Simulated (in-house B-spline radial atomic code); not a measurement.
# Md⁹⁴⁺: excited configurations

Aim: the energies of several excited configurations of Md⁹⁴⁺ above a reference configuration, each from its own self-consistent run.

Program: in-house B-spline radial atomic code version 1. Level of theory: Dirac-Hartree-Fock, average of configuration, Fermi nucleus, basis-set limit. These are calculated values, not measurements, unless marked.

## (1) What is computed

```
element       : mendelevium (Z = 101)
charge        : +94
electrons     : 7
configuration : [He] 2s2 2p3
Hamiltonian   : Dirac-Coulomb
nucleus       : Fermi, rms radius 5.892 fm
```

The outer shells:

[He] 2s2 2p3
```
[He] core
2s [↑↓]
2p [↑ ][↑ ][↑ ]
```

The boxes draw the filling by Hund's rule, which heavy ions in jj coupling don't follow; these runs average over all states of the configuration.

Input settings:

```ini
Z = 101
electrons = 7.0
configuration = [He] 2s2 2p3
hamiltonian = dirac
method = hf
spin_polarised = False
nucleus = fermi
rms_radius = 5.892056891708521
mass_number = 258
atomic_mass = 258.098433634
speed_of_light = 137.035999084
```

The reference is known from an earlier run: -18989.561768 hartree in all. Up to eight levels, counted from the top:

```csv
orbital,occupation,energy (eV),<r> (bohr)
1s1/2,2,-159164.9,0.01178
2s1/2,2,-39670.6,0.04752
2p1/2,1,-39122.6,0.03775
2p3/2,2,-32606.0,0.04855
```

## (2) Run with [He] 2s2 2p2 3s1

Changes to the settings of step 1:

```diff
@@ -2,3 +2,3 @@
 electrons = 7.0
-configuration = [He] 2s2 2p3
+configuration = [He] 2s2 2p2 3s1
 hamiltonian = dirac
```

The program writes no log. Results of the run, from its result record (rounded, main fields):

```text
{
  "status": "converged",
  "iterations": 6,
  "energy [hartree]": {"total": -18319.8109714, "kinetic": 26405.3577847, "nuclear": -45200.1899832, "coulomb": 602.03682426, "exact_exchange": -127.015597124},
  "breit [hartree]": {"gaunt": 27.84825, "retardation": -1.601868, "frequency_dependence": -0.3714722},
  "qed [hartree]": {"self_energy": 47.43143, "uehling": -14.34173, "wichmann_kroll": 0.8344622},
  "recoil [hartree]": 0.03376665,
  "total_with_corrections [hartree]": -18259.9781266,
  "orbitals [hartree, bohr; first row names the columns]": [
    ["name", "occ", "eps", "<r>"],
    ["1s1/2", 2.0, -5864.7409, 0.011772],
    ["2s1/2", 2.0, -1465.9889, 0.047391],
    ["2p1/2", 0.66667, -1448.1605, 0.037622],
    ["2p3/2", 1.3333, -1207.2318, 0.048358],
    ["3s1/2", 1.0, -608.24741, 0.11552]
  ],
  "sum_r [bohr^k]": {"-1": 447.8374, "1": 0.3234043, "2": 0.02624799},
  "energy_minus_base [hartree]": 669.750797,
  "energy_minus_base_with_corrections [hartree]": 668.152845
}
```

Wall time 0.19 s (1 thread, shared host).

energy_minus_base is the energy less that of the reference run.

## (3) [He] 2s1 2p3 4p1

Changes to the settings of step 2:

```diff
@@ -2,3 +2,3 @@
 electrons = 7.0
-configuration = [He] 2s2 2p2 3s1
+configuration = [He] 2s1 2p3 4p1
 hamiltonian = dirac
```

Result record:

```text
{
  "status": "converged",
  "iterations": 6,
  "energy [hartree]": {"total": -17838.2822508, "kinetic": 25208.4717319, "nuclear": -43500.0276926, "coulomb": 564.217666571, "exact_exchange": -110.943956781},
  "breit [hartree]": {"gaunt": 27.86455, "retardation": -1.774655, "frequency_dependence": -0.6682117},
  "qed [hartree]": {"self_energy": 43.50224, "uehling": -13.07241, "wichmann_kroll": 0.7665392},
  "recoil [hartree]": 0.03001027,
  "total_with_corrections [hartree]": -17781.6341859,
  "orbitals [hartree, bohr; first row names the columns]": [
    ["name", "occ", "eps", "<r>"],
    ["1s1/2", 2.0, -5868.7409, 0.011778],
    ["2s1/2", 1.0, -1471.1542, 0.047366],
    ["2p1/2", 1.0, -1451.0783, 0.037596],
    ["2p3/2", 2.0, -1209.3911, 0.048353],
    ["4p1/2", 0.33333, -325.54169, 0.20661],
    ["4p3/2", 0.66667, -296.99707, 0.2279]
  ],
  "sum_r [bohr^k]": {"-1": 430.9736, "1": 0.426027, "2": 0.06641715},
  "energy_minus_base [hartree]": 1151.27952,
  "energy_minus_base_with_corrections [hartree]": 1146.49679
}
```

Run time: 0.23 s. Hardware: 1 thread, shared host.

## (4) Run with [He] 2s1 2p3 4f1

Changes to the settings of step 3:

```diff
@@ -2,3 +2,3 @@
 electrons = 7.0
-configuration = [He] 2s1 2p3 4p1
+configuration = [He] 2s1 2p3 4f1
 hamiltonian = dirac
```

Result record:

```text
{
  "status": "converged",
  "iterations": 6,
  "energy [hartree]": {"total": -17817.3192081, "kinetic": 25140.8610711, "nuclear": -43411.1286697, "coulomb": 563.458730297, "exact_exchange": -110.510339775},
  "breit [hartree]": {"gaunt": 27.52894, "retardation": -1.712427, "frequency_dependence": -0.6455929},
  "qed [hartree]": {"self_energy": 43.4292, "uehling": -13.06267, "wichmann_kroll": 0.7658008},
  "recoil [hartree]": 0.03026112,
  "total_with_corrections [hartree]": -17760.9857086,
  "orbitals [hartree, bohr; first row names the columns]": [
    ["name", "occ", "eps", "<r>"],
    ["1s1/2", 2.0, -5869.3257, 0.011777],
    ["2s1/2", 1.0, -1470.9306, 0.047353],
    ["2p1/2", 1.0, -1450.9934, 0.03759],
    ["2p3/2", 2.0, -1209.1236, 0.048346],
    ["4f5/2", 0.42857, -287.23074, 0.18365],
    ["4f7/2", 0.57143, -284.28643, 0.18678]
  ],
  "sum_r [bohr^k]": {"-1": 430.0933, "1": 0.3906275, "2": 0.04891104},
  "energy_minus_base [hartree]": 1172.24256,
  "energy_minus_base_with_corrections [hartree]": 1167.14526
}
```

Wall time 0.3 s (1 thread, shared host).

## (5) [He] 2s1 2p3 5p1

Changes to the settings of step 4:

```diff
@@ -2,3 +2,3 @@
 electrons = 7.0
-configuration = [He] 2s1 2p3 4f1
+configuration = [He] 2s1 2p3 5p1
 hamiltonian = dirac
```

Result record:

```text
{
  "status": "converged",
  "iterations": 6,
  "energy [hartree]": {"total": -17725.3534006, "kinetic": 25070.3378237, "nuclear": -43235.8059929, "coulomb": 550.804937022, "exact_exchange": -110.690168381},
  "breit [hartree]": {"gaunt": 27.69043, "retardation": -1.742752, "frequency_dependence": -0.6571949},
  "qed [hartree]": {"self_energy": 43.4659, "uehling": -13.06767, "wichmann_kroll": 0.7661786},
  "recoil [hartree]": 0.02992067,
  "total_with_corrections [hartree]": -17668.8685917,
  "orbitals [hartree, bohr; first row names the columns]": [
    ["name", "occ", "eps", "<r>"],
    ["1s1/2", 2.0, -5871.2116, 0.011777],
    ["2s1/2", 1.0, -1473.2036, 0.047358],
    ["2p1/2", 1.0, -1453.2015, 0.037593],
    ["2p3/2", 2.0, -1211.4138, 0.048348],
    ["5p1/2", 0.33333, -203.1368, 0.33844],
    ["5p3/2", 0.66667, -188.80563, 0.36522]
  ],
  "sum_r [bohr^k]": {"-1": 428.3575, "1": 0.5614955, "2": 0.1543751},
  "energy_minus_base [hartree]": 1264.20837,
  "energy_minus_base_with_corrections [hartree]": 1259.26238
}
```

It took 0.23 s on 1 thread, shared host.

## (6) [He] 2s2 2p2 6f1

Changes to the settings of step 5:

```diff
@@ -2,3 +2,3 @@
 electrons = 7.0
-configuration = [He] 2s1 2p3 5p1
+configuration = [He] 2s2 2p2 6f1
 hamiltonian = dirac
```

Result record:

```text
{
  "status": "converged",
  "iterations": 7,
  "energy [hartree]": {"total": -17838.6168498, "kinetic": 25664.2261792, "nuclear": -43930.8102397, "coulomb": 552.560292844, "exact_exchange": -124.593082097},
  "breit [hartree]": {"gaunt": 27.11596, "retardation": -1.494287, "frequency_dependence": -0.3839294},
  "qed [hartree]": {"self_energy": 46.44605, "uehling": -14.04522, "wichmann_kroll": 0.8183454},
  "recoil [hartree]": 0.03279443,
  "total_with_corrections [hartree]": -17780.1271367,
  "orbitals [hartree, bohr; first row names the columns]": [
    ["name", "occ", "eps", "<r>"],
    ["1s1/2", 2.0, -5874.0139, 0.011771],
    ["2s1/2", 2.0, -1472.8956, 0.047364],
    ["2p1/2", 0.66667, -1455.8577, 0.037588],
    ["2p3/2", 1.3333, -1214.4066, 0.048307],
    ["6f5/2", 0.42857, -127.55436, 0.49379],
    ["6f7/2", 0.57143, -126.67196, 0.49794]
  ],
  "sum_r [bohr^k]": {"-1": 435.2623, "1": 0.7038975, "2": 0.2903786},
  "energy_minus_base [hartree]": 1150.94492,
  "energy_minus_base_with_corrections [hartree]": 1148.00383
}
```

Wall time 0.36 s (1 thread, shared host).

Radial density 4πr²n(r) and radial functions P(r) = rR(r):

```csv
r (bohr),4πr²n,2p3/2,6f7/2
0.00113,41.86,0.0389,0.0000
0.00166,63.57,0.0775,0.0000
0.00244,91.50,0.1525,0.0000
0.00359,121.9,0.2953,0.0000
0.00529,145.0,0.5579,0.0001
0.00779,146.5,1.0121,0.0005
0.0115,119.4,1.7381,0.0023
0.0169,83.73,2.7249,0.0091
0.0248,74.06,3.7709,0.0336
0.0365,83.89,4.3601,0.1139
0.0538,62.25,3.8507,0.3327
0.0791,19.97,2.2962,0.7531
0.116,2.969,0.7765,1.0809
0.171,0.1418,0.1102,0.3467
0.252,1.420,0.0044,-1.1800
0.371,0.006231,0.0000,-0.0438
0.547,3.231,0.0000,1.7959
0.805,0.3274,0.0000,0.5809
1.18,0.0003898,0.0000,0.0203
1.74,6.607e-10,0.0000,0.0000
```

Clear maxima of the radial density (full grid of the record): 0.0064, 0.036, 0.25, 0.55 bohr.

X-ray form factor of the spherical density:

```csv
sinθ/λ (1/Å),f (electrons)
0,7.000
0.1,6.979
0.2,6.917
0.3,6.821
0.4,6.699
0.6,6.420
0.8,6.163
1,5.984
1.4,5.861
1.8,5.827
2.5,5.561
4,4.938
6,3.953
```

## (7) Energies above the reference

| net move | configuration | energy above the reference (eV) | with Breit, QED, recoil (eV) | largest <r> (bohr) |
| --- | --- | --- | --- | --- |
| 2p → 3s | [He] 2s2 2p2 3s1 | 18224.8 | 18181.4 | 0.116 |
| 2p → 6f | [He] 2s2 2p2 6f1 | 31318.8 | 31238.8 | 0.498 |
| 2s → 4p | [He] 2s1 2p3 4p1 | 31327.9 | 31197.8 | 0.228 |
| 2s → 4f | [He] 2s1 2p3 4f1 | 31898.3 | 31759.6 | 0.187 |
| 2s → 5p | [He] 2s1 2p3 5p1 | 34400.9 | 34266.3 | 0.365 |

Quantum defects of the promoted electron, δ = n − ζ/√(−2ε) with ζ = 95 and ε its orbital energy in hartree:

| promotion | δ |
| --- | --- |
| 2p → 3s | 0.276 |
| 2p → 6f | 0.040 |
| 2s → 4p | 0.163 |
| 2s → 4f | 0.025 |
| 2s → 5p | 0.172 |

**Reading.** The lowest of them is 2p → 3s at 18224.8 eV and the highest 2s → 5p at 34400.9 eV. 1 of them lies more than 2 % above the ionisation threshold that Koopmans' theorem gives (32606.0 eV), where such states can decay by emitting an electron. Of those tabulated, the defect is largest for 3s (0.28) and least for 4f (0.02); at this charge much of the defect is relativistic. Two partly filled shells share a symmetry and can mix in the average, which may lower the energy, for: 2s → 4p; 2s → 5p. These are averages over configurations, without correlation, not spectroscopic levels.
